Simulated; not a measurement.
# SnH₄Se₄: one molecule under many settings, part 2 of 2

Gaussian basis; the settings change from run to run.

## 6. rPW86-PBE/def2-TZVP

Set apart from the defaults: charge -1, multiplicity 2, density fitting with def2-universal-jkfit, high accuracy.

in.yaml reads:

```yaml
crystal:
  periodic: [false, false, false]
  atoms:
    - {symbol: Se, position_ang: [-0.526153, 1.463517, -2.309300]}
    - {symbol: Sn, position_ang: [0.227623, 0.111729, -0.315315]}
    - {symbol: Se, position_ang: [2.674891, -0.331430, -0.746487]}
    - {symbol: Se, position_ang: [-1.149915, -2.005359, -0.170359]}
    - {symbol: Se, position_ang: [-0.025070, 1.354821, 1.873642]}
    - {symbol: H, position_ang: [-1.513722, 2.171334, -1.482796]}
    - {symbol: H, position_ang: [2.591962, -1.610767, -0.028266]}
    - {symbol: H, position_ang: [-0.741520, -2.195179, 1.229300]}
    - {symbol: H, position_ang: [-1.449497, 0.995136, 1.932681]}
basis:
  gaussian: {orbitals: def2-TZVP, fitting: {mean_field: def2-universal-jkfit}}
total_charge: -1
magnetization: {spin_polarized: true, initial_magnetization: 1}
hamiltonian: {xc: {name: rPW86-PBE}}
accuracy: high
output: {forces: true}
```

The run is started by

```console
> dft run in.yaml --threads 2 --pin off --events-out ev --progress --plain --max-ram 32768MiB --backend cpu
```

Output (excerpt; [...] marks lines left out):

```text
Functional definition: rPW86-PBE
  name "rPW86-PBE"
  cite "Murray, Lee & Langreth, J. Chem. Theory Comput. 5, 2754 (2009) doi:10.1021/ct900365q"
  cite "Perdew, Burke & Ernzerhof, Phys. Rev. Lett. 77, 3865 (1996) doi:10.1103/PhysRevLett.77.3865"
  parent pbe
[...]
1354 factors; integrals over basis functions are off by at most 5.1e-1 eV
[...]
mean field -267396.41250873 eV, -9826.6369118978 hartree, gradient 5.7e-8 eV, S^2 0.751158; 0 other end points of the search recorded, 0 dependent functions left out
[...]
reference -267396.41252253 eV, -9826.6369124049 hartree; 82, 81 occupied and 184, 185 virtual orbitals, 1354 factors
Total energy: -267396.41252253 eV, -9826.6369124049 hartree
Atom 0 at    -0.526153     1.463517    -2.309300 Å, force    -0.397007     1.056743    -2.032752 eV/Å
Atom 1 at     0.227623     0.111729    -0.315315 Å, force    -0.087661    -0.047366     0.126395 eV/Å
Atom 2 at     2.674891    -0.331430    -0.746487 Å, force     2.242605    -0.067361    -0.612266 eV/Å
Atom 3 at    -1.149915    -2.005359    -0.170359 Å, force    -1.428595    -2.014861    -0.179871 eV/Å
Atom 4 at    -0.025070     1.354821     1.873642 Å, force     0.078710     1.292489     2.111076 eV/Å
Atom 5 at    -1.513722     2.171334    -1.482796 Å, force    -0.170248     0.104771     0.192463 eV/Å
Atom 6 at     2.591962    -1.610767    -0.028266 Å, force    -0.062542    -0.229530     0.143237 eV/Å
Atom 7 at    -0.741520    -2.195179     1.229300 Å, force     0.088037    -0.011802     0.261649 eV/Å
Atom 8 at    -1.449497     0.995136     1.932681 Å, force    -0.263299    -0.083085    -0.009932 eV/Å
Dipole moment:    -0.066509    -0.035671     0.095696 e Å
```

Run time: 72 s. Hardware: 2 threads of AMD EPYC 7R13, shared host; peak memory 1.4 GiB.

Largest force 2.477 eV/Å, ⟨S²⟩ 0.751.

## 7. SPW92/def2-mTZVPP

Set apart from the defaults: charge +1, multiplicity 2.

in.yaml, as its differences from that of step 6:

```diff
@@ -13,7 +13,5 @@
 basis:
-  gaussian: {orbitals: def2-TZVP, fitting: {mean_field: def2-universal-jkfit}}
-total_charge: -1
+  gaussian: {orbitals: def2-mTZVPP}
+total_charge: 1
 magnetization: {spin_polarized: true, initial_magnetization: 1}
-hamiltonian: {xc: {name: rPW86-PBE}}
-accuracy: high
-output: {forces: true}
+hamiltonian: {xc: {name: SPW92}}
```

Launched as before.

Output:

```text
Functional definition: SPW92
  name "SPW92"
  cite "Dirac, Proc. Camb. Phil. Soc. 26, 376 (1930) doi:10.1017/S0305004100016108"
  cite "Slater, Phys. Rev. 81, 385 (1951) doi:10.1103/PhysRev.81.385"
  cite "Perdew & Wang, Phys. Rev. B 45, 13244 (1992) doi:10.1103/PhysRevB.45.13244"
  exchange = slater_x
  correlation = pw_c
2089 factors; their error is unknown
mean field evaluation 1: about -266905.7304 eV, gradient 2.2e1 eV
mean field evaluation 2: about -266902.3712 eV, gradient 2.6e1 eV
mean field evaluation 4: about -266905.1801 eV, gradient 1.6e1 eV
mean field evaluation 8: about -266908.1594 eV, gradient 1.2e-3 eV
mean field evaluation 16: about -266906.0968 eV, gradient 3.5e0 eV
mean field evaluation 32: about -266908.0961 eV, gradient 2.6e-2 eV
mean field evaluation 64: about -266908.0928 eV, gradient 7.4e-3 eV
mean field -266908.15944149 eV, -9808.6939426264 hartree, gradient 1.3e-5 eV, S^2 0.750803; 7 other end points of the search recorded, 0 dependent functions left out
reference -266908.15948515 eV, -9808.6939442309 hartree; 81, 80 occupied and 119, 120 virtual orbitals, 2089 factors
Total energy: -266908.15948515 eV, -9808.6939442309 hartree
```

Wall time 26 s (2 threads of AMD EPYC 7R13, shared host); peak memory 0.79 GiB.

⟨S²⟩ 0.751.

## 8. rPW86-PBE/def2-TZVPD

in.yaml, as its differences from that of step 7:

```diff
@@ -13,5 +13,4 @@
 basis:
-  gaussian: {orbitals: def2-mTZVPP}
-total_charge: 1
-magnetization: {spin_polarized: true, initial_magnetization: 1}
-hamiltonian: {xc: {name: SPW92}}
+  gaussian: {orbitals: def2-TZVPD}
+hamiltonian: {xc: {name: rPW86-PBE}}
+output: {forces: true}
```

The run is started by

```console
> dft run in.yaml --threads 2 --pin off --events-out ev --progress --plain --max-ram 32768MiB --backend cuda --devices 0, --max-vram 18GiB
```

Output (excerpt; [...] marks lines left out):

```text
Functional definition: rPW86-PBE
  name "rPW86-PBE"
  cite "Murray, Lee & Langreth, J. Chem. Theory Comput. 5, 2754 (2009) doi:10.1021/ct900365q"
  cite "Perdew, Burke & Ernzerhof, Phys. Rev. Lett. 77, 3865 (1996) doi:10.1103/PhysRevLett.77.3865"
  parent pbe
[...]
2300 factors; their error is unknown
[...]
mean field -267395.36275110 eV, -9826.5983340162 hartree, gradient 7.3e-5 eV, S^2 0.000000; 0 other end points of the search recorded, 0 dependent functions left out
[...]
reference -267395.36295441 eV, -9826.5983414877 hartree; 81, 81 occupied and 239, 239 virtual orbitals, 2300 factors
Total energy: -267395.36295441 eV, -9826.5983414877 hartree
Atom 0 at    -0.526153     1.463517    -2.309300 Å, force     0.026442     0.194744    -0.695868 eV/Å
Atom 1 at     0.227623     0.111729    -0.315315 Å, force    -0.026799    -0.014428     0.038742 eV/Å
Atom 2 at     2.674891    -0.331430    -0.746487 Å, force     0.648491     0.166928    -0.273053 eV/Å
Atom 3 at    -1.149915    -2.005359    -0.170359 Å, force    -0.446902    -0.508384    -0.269998 eV/Å
Atom 4 at    -0.025070     1.354821     1.873642 Å, force     0.247112     0.402213     0.555019 eV/Å
Atom 5 at    -1.513722     2.171334    -1.482796 Å, force    -0.218049     0.160073     0.161080 eV/Å
Atom 6 at     2.591962    -1.610767    -0.028266 Å, force     0.001170    -0.276024     0.151852 eV/Å
Atom 7 at    -0.741520    -2.195179     1.229300 Å, force     0.078883    -0.062812     0.301644 eV/Å
Atom 8 at    -1.449497     0.995136     1.932681 Å, force    -0.310349    -0.062310     0.030582 eV/Å
Dipole moment:    -0.114456    -0.061465     0.164713 e Å
```

Run time: 14 s. Hardware: 1 × H100 (card shared with other runs) with 2 threads of AMD EPYC 7R13, shared host; peak host memory 0.94 GiB.

Largest force 0.729 eV/Å, dipole 1.01 D.

## 9. B97M-V/def2-mTZVPP

Set apart from the defaults: high accuracy, the search for lower states set to light.

in.yaml, as its differences from that of step 8:

```diff
@@ -13,4 +13,5 @@
 basis:
-  gaussian: {orbitals: def2-TZVPD}
-hamiltonian: {xc: {name: rPW86-PBE}}
-output: {forces: true}
+  gaussian: {orbitals: def2-mTZVPP}
+hamiltonian: {xc: {name: B97M-V}}
+accuracy: high
+scf: {lower_state_search: light}
```

The run is started by

```console
> dft run in.yaml --threads 2 --pin off --events-out ev --progress --plain --max-ram 32768MiB --backend cpu
```

Output (excerpt; [...] marks lines left out):

```text
Functional definition: B97M-V
  name "B97M-V"
  cite "Mardirossian & Head-Gordon, J. Chem. Phys. 142, 074111 (2015) doi:10.1063/1.4907719"
  cite "Becke, J. Chem. Phys. 107, 8554 (1997) doi:10.1063/1.475007"
  cite "Vydrov & Van Voorhis, J. Chem. Phys. 133, 244103 (2010) doi:10.1063/1.3521275"
  # Of w^i u^j: cxij and so on, Table III.
[...]
  gx(w, u) = cx00 + cx01*u + cx02*u^2 + (cx10 + cx11*u)*w
  gss(w, u) = css00 + css02*u^2 + css10*w + (css32*w^3 + css42*w^4)*u^2
  gos(w, u) = cos00 + cos01*u + cos03*u^3 + cos10*w + cos32*w^3*u^2
[...]
      + integral(e_c_pw_mod_opposite_spin*gos(b97_w_opposite, b97_u_opposite)) + vv10(b, c)
3806 factors; integrals over basis functions are off by at most 6.1e-9 eV
[...]
mean field -267250.75451529 eV, -9821.2840793692 hartree, gradient 4.4e-8 eV, S^2 0.000000; 0 other end points of the search recorded, 0 dependent functions left out
reference -267250.75452160 eV, -9821.2840796010 hartree; 81, 81 occupied and 119, 119 virtual orbitals, 3806 factors
Total energy: -267250.75452160 eV, -9821.2840796010 hartree
```

Run time: 89 s. Hardware: 2 threads of AMD EPYC 7R13, shared host; peak memory 1.4 GiB.

## 10. PBEsol/x2c-TZVPPall

Options: atoms shaken by 0.03 Å, D3(BJ) with three-body dispersion, the search for lower states set to light.

in.yaml reads:

```yaml
crystal:
  periodic: [false, false, false]
  atoms:
    - {symbol: Se, position_ang: [-0.529274, 1.437657, -2.354322]}
    - {symbol: Sn, position_ang: [0.183894, 0.144905, -0.377862]}
    - {symbol: Se, position_ang: [2.660947, -0.373636, -0.776468]}
    - {symbol: Se, position_ang: [-1.182251, -1.943107, -0.192875]}
    - {symbol: Se, position_ang: [-0.066455, 1.274034, 1.832282]}
    - {symbol: H, position_ang: [-1.548889, 2.177349, -1.493004]}
    - {symbol: H, position_ang: [2.548598, -1.589233, -0.022154]}
    - {symbol: H, position_ang: [-0.720008, -2.191777, 1.210018]}
    - {symbol: H, position_ang: [-1.483473, 0.996129, 1.938436]}
basis:
  gaussian: {orbitals: x2c-TZVPPall}
hamiltonian: {xc: {name: PBEsol}, dispersion: d3bjatm}
scf: {lower_state_search: light}
output: {forces: true}
```

The run is started by

```console
> dft run in.yaml --threads 2 --pin off --events-out ev --progress --plain --max-ram 32768MiB --backend cuda --devices 0, --max-vram 18GiB
```

Output (excerpt; [...] marks lines left out):

```text
Functional definition: PBEsol
  name "PBEsol"
  cite "Perdew et al., Phys. Rev. Lett. 100, 136406 (2008) doi:10.1103/PhysRevLett.100.136406"
  cite "Perdew, Burke & Ernzerhof, Phys. Rev. Lett. 77, 3865 (1996) doi:10.1103/PhysRevLett.77.3865"
  parent pbesol
[...]
2320 factors; their error is unknown
[...]
mean field -432317.65177512 eV, -15887.3806673064 hartree, gradient 6.3e-5 eV, S^2 0.000000; 0 other end points of the search recorded, 0 dependent functions left out
[...]
reference -432317.65181936 eV, -15887.3806689324 hartree; 95, 95 occupied and 213, 213 virtual orbitals, 2320 factors
Total energy: -432317.88016184 eV, -15887.3890603638 hartree
Relativity: scalar
Atom 0 at    -0.529274     1.437657    -2.354322 Å, force    -0.730593     0.761886    -0.058944 eV/Å
Atom 1 at     0.183894     0.144905    -0.377862 Å, force     0.571961    -0.492437     0.275026 eV/Å
Atom 2 at     2.660947    -0.373636    -0.776468 Å, force    -0.134678     0.973743    -0.502674 eV/Å
Atom 3 at    -1.182251    -1.943107    -0.192875 Å, force    -0.187227    -0.470682     0.216749 eV/Å
Atom 4 at    -0.066455     1.274034     1.832282 Å, force     0.783376     0.526930     0.442843 eV/Å
Atom 5 at    -1.548889     2.177349    -1.493004 Å, force     0.558923    -0.403923    -0.469173 eV/Å
Atom 6 at     2.548598    -1.589233    -0.022154 Å, force    -0.136365    -0.827071     0.520313 eV/Å
Atom 7 at    -0.720008    -2.191777     1.210018 Å, force    -0.061665     0.149796    -0.331602 eV/Å
Atom 8 at    -1.483473     0.996129     1.938436 Å, force    -0.663733    -0.218242    -0.092538 eV/Å
Dipole moment:    -0.178465    -0.008956     0.146304 e Å
```

Run time: 7 s. Hardware: 1 × H100 (card shared with other runs) with 2 threads of AMD EPYC 7R13, shared host; peak host memory 0.9 GiB.

Largest force 1.104 eV/Å, dipole 1.11 D.

## 11. The runs in one table

| level | charge | multiplicity | geometry | functions | energy (eV) | time |
| --- | --- | --- | --- | --- | --- | --- |
| BHLYP/def2-SVP | 0 | 1 | shaken | 174 | -267261.726 | 4.9 s |
| RPBE/STO-3G | 0 | 1 | relaxed | 103 | -420870.008 | 12 s |
| PBE/ANO-RCC-VTZP | 0 | 1 | shaken | 296 | -432574.167 | 7 s |
| r2SCAN50/x2c-TZVPPall | 0 | 1 | scaled | 308 | -432615.756 | 9 s |
| rPW86-PBE/def2-TZVP | -1 | 2 | relaxed | 266 | -267396.413 | 72 s |
| SPW92/def2-mTZVPP | 1 | 2 | relaxed | 200 | -266908.159 | 26 s |
| rPW86-PBE/def2-TZVPD | 0 | 1 | relaxed | 320 | -267395.363 | 14 s |
| B97M-V/def2-mTZVPP | 0 | 1 | relaxed | 200 | -267250.755 | 89 s |
| PBEsol/x2c-TZVPPall | 0 | 1 | shaken | 308 | -432317.880 | 7 s |

## 12. What came out

The summary covers parts 1 to 2.

```
                                         quantity                     value
                                             runs                         9
                                         quickest     BHLYP/def2-SVP, 4.9 s
                                          slowest  B97M-V/def2-mTZVPP, 89 s
spread of total energies, same state and geometry               153619.3 eV
                  dipole, same state and geometry            1.01 to 2.43 D
```

Run time spans a factor of 18, from BHLYP/def2-SVP to B97M-V/def2-mTZVPP. The jobs differ in tasks and options as well as level. The totals spread over 153619 eV; they can't be compared across methods or bases. At the PBE0-D4/def2-TZVP geometry and in the same state, runs without warnings or point charges leave forces up to 0.73 eV/Å (rPW86-PBE/def2-TZVPD), against 3.5 eV/Å where the atoms were moved.
